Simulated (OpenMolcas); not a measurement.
# Cr²⁺ among point charges: CASSCF and CASPT2 levels and susceptibility

Aim: the splitting of the states of Cr²⁺ in the field of 4 point charges, its lowest levels with spin-orbit coupling and its magnetic susceptibility.

The numbers are computed with OpenMolcas 26.06 (state-averaged CASSCF and CASPT2, spin-orbit coupling by RASSI with atomic mean-field integrals), except any that are marked as measured or tabulated.

## Step 1: Starting point

```
Species                           : Cr²⁺ (chromium, Z = 24, 22 electrons)
Basis                             : ANO-RCC-VTZP [6s5p3d2f1g], 59 functions
Scalar Hamiltonian                : DKH2, point nucleus
Inactive shells                   : 1s 2s 2p 3s 3p
Active space                      : 4 electrons in 5 orbitals (3d)
Some configurations of this space : 3d4
Orbitals                          : optimised for each spin and parity, averaged over all roots
```

The outer shells:

3d4
```
3d [↑ ][↑ ][↑ ][↑ ][  ]
```

The ion sits among 4 point charges of -2 e arranged as a square (D4h), 2.31 Å from the ion.

The work runs as a chain of OpenMolcas steps in one folder; each step below is one input file. Labels, J, g values, rates, χT and fits are worked out afterwards by a script from the matrices that RASSI stores. The input lists half of the charges; inversion (Group=XYZ) makes the rest.

## Step 2: Basis and integrals

Input file a.inp:

```
&GATEWAY
Coord
1

Cr 0.0 0.0 0.0
Basis=ANO-RCC-VTZP
Group=XYZ
NoMove
AngMom=0.0 0.0 0.0
AMFI
XField
2 Angstrom 0
2.310000 0.000000 0.000000 -2.000000
0.000000 2.310000 0.000000 -2.000000
&SEWARD
```

Launch:

```
$ OMP_NUM_THREADS=1 MOLCAS_MEM=1689 MOLCAS_PROJECT=a pymolcas a.inp > a.log
```

Log:

```text
Basis set label: CR.ANO-RCC...6S5P3D2F1G.

      Electronic valence basis set:
      ------------------
      Associated Effective Charge  24.000000 au
      Associated Actual Charge     24.000000 au
      Nuclear Model: Point charge

      Shell  nPrim  nBasis  Cartesian Spherical Contaminant
         s      21       6        X
         p      15       5        X
         d      10       3                 X
         f       6       2                 X
         g       4       1                 X
                  Relativistic Douglas-Kroll-Hess integrals:
                    - DKH order of Hamiltonian: 2
                    - DKH order of Properties : 0
                  Atomic mean-field integrals
```

## Step 3: CASSCF: quintets of even parity, 5 roots

Input file a.inp:

```
&RASSCF
FileOrb=start.orb
Symmetry=1
Spin=5
nActEl=4 0 0
Inactive=3 6
Ras2=5 0
CIRoot=5 5 1
SDav=5
CIMx=300
Iter=120 100
PrWF=0.3
OrbListing=Nothing
MaxOrb=0
>>> COPY $Project.JobIph JOB001
```

Launch:

```
$ OMP_NUM_THREADS=1 MOLCAS_MEM=1689 MOLCAS_PROJECT=a pymolcas a.inp > a.log
```

start.orb holds the contracted functions of the basis, ordered by shell, or the orbitals of the step before.

Log, shortened:

```text
[...]
      Number of active orbitals                  5
[...]
      Spin quantum number                      2.0
[...]
      Active orbitals                            5   0
[...]
      Number of CSFs                             5
      Number of root(s) required                 5
[...]
      Convergence after 11 iterations
[...]
      Natural orbitals and occupation numbers for root  1
      sym 1:   1.000000   1.000000   1.000000   1.000000  -0.000000
      Natural orbitals and occupation numbers for root  2
      sym 1:  -0.000000   1.000000   1.000000   1.000000   1.000000
      Natural orbitals and occupation numbers for root  3
      sym 1:   1.000000   0.000000   1.000000   1.000000   1.000000
::    RASSCF root number  1 Total energy:  -1052.58561237
::    RASSCF root number  2 Total energy:  -1052.57388035
::    RASSCF root number  3 Total energy:  -1052.53922516
::    RASSCF root number  4 Total energy:  -1052.53922516
::    RASSCF root number  5 Total energy:  -1052.52174165
```

## Step 4: Reference wave functions, triplets of even parity, 45 roots

Input file a.inp:

```
&RASSCF
FileOrb=start.orb
Symmetry=1
Spin=3
nActEl=4 0 0
Inactive=3 6
Ras2=5 0
CIRoot=45 45 1
SDav=45
CIMx=300
Iter=120 100
PrWF=0.3
OrbListing=Nothing
MaxOrb=0
>>> COPY $Project.JobIph JOB002
```

Log, shortened:

```text
[...]
      Number of active orbitals                  5
[...]
      Spin quantum number                      1.0
[...]
      Active orbitals                            5   0
[...]
      Number of CSFs                            45
      Number of root(s) required                45
[...]
      Convergence after 10 iterations
[...]
      Natural orbitals and occupation numbers for root  1
      sym 1:   0.866060   0.385129   1.720839   0.846406   0.181566
      Natural orbitals and occupation numbers for root  2
      sym 1:   1.720839   0.846406   0.866060   0.385129   0.181566
      Natural orbitals and occupation numbers for root  3
      sym 1:   1.008654   0.990884   0.985137   0.990884   0.024440
::    RASSCF root number  1 Total energy:  -1052.49498887
::    RASSCF root number  2 Total energy:  -1052.49498887
::    RASSCF root number  3 Total energy:  -1052.49215179
[...]
::    RASSCF root number 27 Total energy:  -1052.42400764
::    RASSCF root number 28 Total energy:  -1052.42400764
::    RASSCF root number 29 Total energy:  -1052.41874708
::    RASSCF root number 30 Total energy:  -1052.41812820
```

## Step 5: Reference wave functions, singlets of even parity, 50 roots

Input file a.inp:

```
&RASSCF
FileOrb=start.orb
Symmetry=1
Spin=1
nActEl=4 0 0
Inactive=3 6
Ras2=5 0
CIRoot=50 50 1
SDav=50
CIMx=300
Iter=120 100
PrWF=0.3
OrbListing=Nothing
MaxOrb=0
>>> COPY $Project.JobIph JOB003
```

Launch:

```
$ OMP_NUM_THREADS=1 MOLCAS_MEM=1689 MOLCAS_PROJECT=a pymolcas a.inp > a.log
```

Log, shortened:

```text
[...]
      Number of active orbitals                  5
[...]
      Spin quantum number                      0.0
[...]
      Active orbitals                            5   0
[...]
      Number of CSFs                            50
      Number of root(s) required                50
[...]
      Convergence after  8 iterations
[...]
      Natural orbitals and occupation numbers for root  1
      sym 1:   1.237316   0.937194   0.177801   0.710495   0.937194
      Natural orbitals and occupation numbers for root  2
      sym 1:   0.898491   1.037396   0.133134   0.773620   1.157359
      Natural orbitals and occupation numbers for root  3
      sym 1:   1.037396   0.898491   0.133134   0.773620   1.157359
::    RASSCF root number  1 Total energy:  -1052.44989097
::    RASSCF root number  2 Total energy:  -1052.44862547
::    RASSCF root number  3 Total energy:  -1052.44862547
[...]
::    RASSCF root number 27 Total energy:  -1052.38109739
::    RASSCF root number 28 Total energy:  -1052.37564995
::    RASSCF root number 29 Total energy:  -1052.36387894
::    RASSCF root number 30 Total energy:  -1052.36387894
```

(Part 1 of 2 ends here.)

Timing: of two timed runs behind this, the shorter took 13 s of wall time and the longer 21 s, on one thread of Arm Neoverse V2. The hosts were shared with other jobs, which can slow a run.
